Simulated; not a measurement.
# TaO3: magnetic order and moments, part 2 of 2

This session on TaO3 sets out to see how the held total moment moves the results.

DFT PBE, scalar-relativistic, plane waves, PAW. The steps go on from the part before.

## Step 8: Held total moment: 3.75 μB

The input, input.yaml:

```yaml
crystal:
  lattice:
    - [3.96034437, 0.0, 0.0]
    - [0.0, 3.96034437, 0.0]
    - [0.0, 0.0, 3.96034437]
  atoms:
    - { symbol: Ta, position: [0.5, 0.5, 0.5] }
    - { symbol: O, position: [0.0, 0.5, 0.5] }
    - { symbol: O, position: [0.5, 0.5, 0.0] }
    - { symbol: O, position: [0.5, 0.0, 0.5] }
basis:
  ecutwfc: 420
kpoints:
  mp_grid: { grid: [10, 10, 10] }
hamiltonian:
  xc: pbe
scf:
  occupations: { method: gaussian, width: 0.1 }
  lower_state_search: "off"
output:
  forces: true
  stress: true
  eigenvalues: true
magnetization:
  spin_polarized: true
  initial_magnetization: 3.75
  spin_locking: { lock_magnetization: hard }
```

Started as:

```bash
$ dft run input.yaml --threads 1 --pin off --max-ram 2560MiB --backend cpu --events-out ev --progress --plain --runs-dir out
```

Log (excerpt; [...] marks lines left out):

```text
Warning: output.stress: scf.convergence.dr2_threshold = 1e-7 eV (the SCF's general default) is looser than the 4e-10 eV advised for a printed stress (1e-10 eV for each atom of the cell: 4). What an SCF threshold leaves in a stress goes as its square root, and in the free energy as the [...]
Warning: RAYON_NUM_THREADS=1 ignored (pool sized by the plan → 1); use --threads N
[...]
Pseudopotentials: kind: paw
Pseudopotential: Ta, paw, valence charge 13, recommended cutoff 420 eV (normal), Ta.paw
Pseudopotential: O, paw, valence charge 6, recommended cutoff 420 eV (normal), O.paw
Functional definition: PBE
[...]
Crystal: 4 atoms, lattice volume = 62.115 Å³
Basis set: ecut = 420 eV, 1213 PW (Γ), exchange–correlation on 54×54×54 points (8 copies of the dense FFT grid, shifted against one another)
Bands: 22, of which v1, the nominal top of the filled ones, is band 16 counted from 1 (15 counted from 0)
Symmetry: 48 space group operations
Space group: Pm-3m (ITA 221), of the structure as read, at distance tolerance 4.0e-5 Å
[...]
Magnetization: 3.7500 μB (17.3750 up, 13.6250 down)
Absolute magnetization: 3.7562 μB (∫|ρ↑−ρ↓|, with the PAW one-centre terms)
Spin contamination: 0.0067 ħ² per cell (⟨S²⟩ above its minimum at these occupations)
Per-site moments (μB) at R_I (Å): [(0.49040761310113234, 0.8168210263125001), (0.7510132807004055, 0.8168210263125001), (0.7510132807004056, 0.8168210263125001), (0.7510132807004052, 0.8168210263125001)]
Free energy (F): -11629.287766 eV
[...]
E sigma→0 (E₀):  -11629.275115 eV
Entropy (-TS):   -0.025303 eV (-6.326 meV/atom)
Fermi energy:    6.697012 (↑ 9.908769, ↓ 3.485255) eV
[...]
--- Forces (eV/Å), atoms counted from 1 ---
  atom   1  Ta     0.00000000    -0.00000000     0.00000000
  atom   2  O      0.00000000    -0.00000000     0.00000000
  atom   3  O      0.00000000    -0.00000000     0.00000000
  atom   4  O      0.00000000    -0.00000000     0.00000000
[...]
--- Stress (GPa, compression-positive) ---
       20.692400       0.000000       0.000000
        0.000000      20.692400       0.000000
        0.000000      -0.000000      20.692400
  P = ⅓ Tr σ = 20.6924 GPa (206.924 kbar)
--- Band table (eV; the first three rows and the last of 112) ---
[... band rows left out ...]
[...]
```

Run time: 8.4 s. Hardware: 1 thread of Arm Neoverse V2, shared host; peak memory 0.38 GiB.

This run gives -2907.3188 eV/atom at zero smearing, pressure 20.69 GPa and no gap on the mesh. Site moments in spheres: Ta +0.49, O +0.75 (×3) μB; cell moment 3.75 μB.

## Step 9: Held total moment: 4.5 μB

input.yaml: that of step 8 with these lines changed.

```diff
@@ -25,3 +25,3 @@
   spin_polarized: true
-  initial_magnetization: 3.75
+  initial_magnetization: 4.5
   spin_locking: { lock_magnetization: hard }
```

Started as:

```bash
$ dft run input.yaml --threads 1 --pin off --max-ram 2560MiB --backend cpu --events-out ev --progress --plain --runs-dir out
```

Log (excerpt; [...] marks lines left out):

```text
[...]
SCF converged after 10 iterations
Stability checked in part: among states of this total moment the steps that led to this state did not find it unstable. No probe was made; neither looks for a lower state of another moment (fixed_total_moment; see scf.lower_state_search)
Magnetization: 4.5000 μB (17.7500 up, 13.2500 down)
Absolute magnetization: 4.5043 μB (∫|ρ↑−ρ↓|, with the PAW one-centre terms)
Spin contamination: 0.0076 ħ² per cell (⟨S²⟩ above its minimum at these occupations)
Per-site moments (μB) at R_I (Å): [(0.6220593325014045, 0.8168210263125001), (0.8714164710928771, 0.8168210263125001), (0.8714164710928765, 0.8168210263125001), (0.8714164710928771, 0.8168210263125001)]
Free energy (F): -11626.779069 eV
[...]
E sigma→0 (E₀):  -11626.769675 eV
Entropy (-TS):   -0.018788 eV (-4.697 meV/atom)
Fermi energy:    6.850108 (↑ 10.340190, ↓ 3.360026) eV
[...]
--- Forces (eV/Å), atoms counted from 1 ---
  atom   1  Ta     0.00000000    -0.00000000    -0.00000000
  atom   2  O      0.00000000     0.00000000    -0.00000000
  atom   3  O      0.00000000    -0.00000000    -0.00000000
  atom   4  O     -0.00000000    -0.00000000    -0.00000000
[...]
--- Stress (GPa, compression-positive) ---
       27.873174       0.000000       0.000000
       -0.000000      27.873174      -0.000000
        0.000000      -0.000000      27.873174
  P = ⅓ Tr σ = 27.8732 GPa (278.732 kbar)
--- Band table (eV; the first three rows and the last of 112) ---
  k-point 0 ↑: bands = ["-59.8603", "-26.8849", "-26.8849", "-26.8849", "-14.5536", "-13.9179", "-13.9179", "0.8080", "0.8080", "0.8080", "1.7209", "1.7209", "1.7209", "2.5039", "2.5039", "2.5039", "8.2092", "8.2092", "8.2092", "10.2476", "13.0876", "13.0876"]
[...]
```

Run time: 8.4 s. Hardware: 1 thread of Arm Neoverse V2, shared host; peak memory 0.38 GiB.

This run gives -2906.6924 eV/atom at zero smearing, pressure 27.87 GPa and no gap on the mesh. Site moments in spheres: Ta +0.62, O +0.87 (×3) μB; cell moment 4.50 μB.

## Step 10: Held total moment set to 5.25 μB

input.yaml: that of step 9 with these lines changed.

```diff
@@ -25,3 +25,3 @@
   spin_polarized: true
-  initial_magnetization: 4.5
+  initial_magnetization: 5.25
   spin_locking: { lock_magnetization: hard }
```

Started as:

```bash
$ dft run input.yaml --threads 1 --pin off --max-ram 2560MiB --backend cpu --events-out ev --progress --plain --runs-dir out
```

Log (excerpt; [...] marks lines left out):

```text
Warning: output.stress: scf.convergence.dr2_threshold = 1e-7 eV (the SCF's general default) is looser than the 4e-10 eV advised for a printed stress (1e-10 eV for each atom of the cell: 4). What an SCF threshold leaves in a stress goes as its square root, and in the free energy as the [...]
Warning: RAYON_NUM_THREADS=1 ignored (pool sized by the plan → 1); use --threads N
[...]
[... 4 set-up lines as earlier in the session ...]
[...]
Crystal: 4 atoms, lattice volume = 62.115 Å³
Basis set: ecut = 420 eV, 1213 PW (Γ), exchange–correlation on 54×54×54 points (8 copies of the dense FFT grid, shifted against one another)
Bands: 23, of which v1, the nominal top of the filled ones, is band 16 counted from 1 (15 counted from 0)
[... 2 set-up lines as earlier in the session ...]
[...]
Magnetization: 5.2500 μB (18.1250 up, 12.8750 down)
Absolute magnetization: 5.2511 μB (∫|ρ↑−ρ↓|, with the PAW one-centre terms)
Spin contamination: 0.0087 ħ² per cell (⟨S²⟩ above its minimum at these occupations)
Per-site moments (μB) at R_I (Å): [(0.7379101000046806, 0.8168210263125001), (0.9923152655178529, 0.8168210263125001), (0.9923152655178533, 0.8168210263125001), (0.9923152655178535, 0.8168210263125001)]
Free energy (F): -11624.042723 eV
[...]
E sigma→0 (E₀):  -11624.034174 eV
Entropy (-TS):   -0.017098 eV (-4.275 meV/atom)
Fermi energy:    6.953137 (↑ 10.751713, ↓ 3.154560) eV
[...]
--- Forces (eV/Å), atoms counted from 1 ---
  atom   1  Ta     0.00000000     0.00000000     0.00000000
  atom   2  O      0.00000000    -0.00000000    -0.00000000
  atom   3  O      0.00000000    -0.00000000     0.00000000
  atom   4  O      0.00000000    -0.00000000     0.00000000
[...]
--- Stress (GPa, compression-positive) ---
       34.867146       0.000000       0.000000
        0.000000      34.867146       0.000000
       -0.000000       0.000000      34.867146
  P = ⅓ Tr σ = 34.8671 GPa (348.671 kbar)
--- Band table (eV; the first three rows and the last of 112) ---
[... band rows left out ...]
[...]
```

Wall time 9.6 s (1 thread of Arm Neoverse V2, shared host); peak memory 0.38 GiB.

Result: -2906.0085 eV/atom at zero smearing, pressure 34.87 GPa and no gap on the mesh. Site moments in spheres: Ta +0.74, O +0.99 (×3) μB; cell moment 5.25 μB.

## Step 11: Held total moment set to 6 μB

input.yaml: that of step 10 with these lines changed.

```diff
@@ -25,3 +25,3 @@
   spin_polarized: true
-  initial_magnetization: 5.25
+  initial_magnetization: 6.0
   spin_locking: { lock_magnetization: hard }
```

Started as:

```bash
$ dft run input.yaml --threads 1 --pin off --max-ram 2560MiB --backend cpu --events-out ev --progress --plain --runs-dir out
```

Log (excerpt; [...] marks lines left out):

```text
Warning: output.stress: scf.convergence.dr2_threshold = 1e-7 eV (the SCF's general default) is looser than the 4e-10 eV advised for a printed stress (1e-10 eV for each atom of the cell: 4). What an SCF threshold leaves in a stress goes as its square root, and in the free energy as the [...]
Warning: RAYON_NUM_THREADS=1 ignored (pool sized by the plan → 1); use --threads N
[...]
[... 4 set-up lines as earlier in the session ...]
[...]
Crystal: 4 atoms, lattice volume = 62.115 Å³
Basis set: ecut = 420 eV, 1213 PW (Γ), exchange–correlation on 54×54×54 points (8 copies of the dense FFT grid, shifted against one another)
Bands: 23, of which v1, the nominal top of the filled ones, is band 16 counted from 1 (15 counted from 0)
[... 2 set-up lines as earlier in the session ...]
[...]
Magnetization: 6.0000 μB (18.5000 up, 12.5000 down)
Absolute magnetization: 6.0011 μB (∫|ρ↑−ρ↓|, with the PAW one-centre terms)
Spin contamination: 0.0092 ħ² per cell (⟨S²⟩ above its minimum at these occupations)
Per-site moments (μB) at R_I (Å): [(0.8274791686343043, 0.8168210263125001), (1.111422958364239, 0.8168210263125001), (1.1114229583642392, 0.8168210263125001), (1.1114229583642388, 0.8168210263125001)]
Free energy (F): -11621.081407 eV
[...]
E sigma→0 (E₀):  -11621.074281 eV
Entropy (-TS):   -0.014252 eV (-3.563 meV/atom)
Fermi energy:    6.960585 (↑ 11.056835, ↓ 2.864336) eV
[...]
--- Forces (eV/Å), atoms counted from 1 ---
  atom   1  Ta     0.00000000    -0.00000000    -0.00000000
  atom   2  O      0.00000000    -0.00000000    -0.00000000
  atom   3  O      0.00000000     0.00000000    -0.00000000
  atom   4  O      0.00000000    -0.00000000    -0.00000000
[...]
--- Stress (GPa, compression-positive) ---
       41.404732      -0.000000       0.000000
        0.000000      41.404732       0.000000
        0.000000       0.000000      41.404732
  P = ⅓ Tr σ = 41.4047 GPa (414.047 kbar)
--- Band table (eV; the first three rows and the last of 112) ---
[... band rows left out ...]
[...]
```

Run time: 9.3 s. Hardware: 1 thread of Arm Neoverse V2, shared host; peak memory 0.38 GiB.

This run gives -2905.2686 eV/atom at zero smearing, pressure 41.40 GPa and no gap on the mesh. Site moments in spheres: Ta +0.83, O +1.11 (×3) μB; cell moment 6.00 μB.

## Step 12: The sweep of the held total moment side by side

The total moment of the cell is held at each value, at fixed atoms.

| held moment (μB/cell) | energy above the lowest (meV/atom) | pressure (GPa) |
| --- | --- | --- |
| 0.00 | 3.87 | -1.2 |
| 0.75 | 0.00 | -0.9 |
| 1.50 | 219 | 2.3 |
| 2.25 | 637 | 7.6 |
| 3.00 | 1144 | 13.8 |
| 3.75 | 1716 | 20.7 |
| 4.50 | 2342 | 27.9 |
| 5.25 | 3026 | 34.9 |
| 6.00 | 3766 | 41.4 |

## Step 13: Outcome

The summary covers parts 1 to 2.

| quantity | value |
| --- | --- |
| held moment of lowest energy | 0.75 μB/cell |

**Reading.** The energy is lowest at 0.75 μB per cell on this grid, 3.87 meV/atom under the state without net moment. The pressure climbs by 42.6 GPa from the first to the last point: a larger moment wants a larger cell. Spin-orbit coupling is left out for Ta.
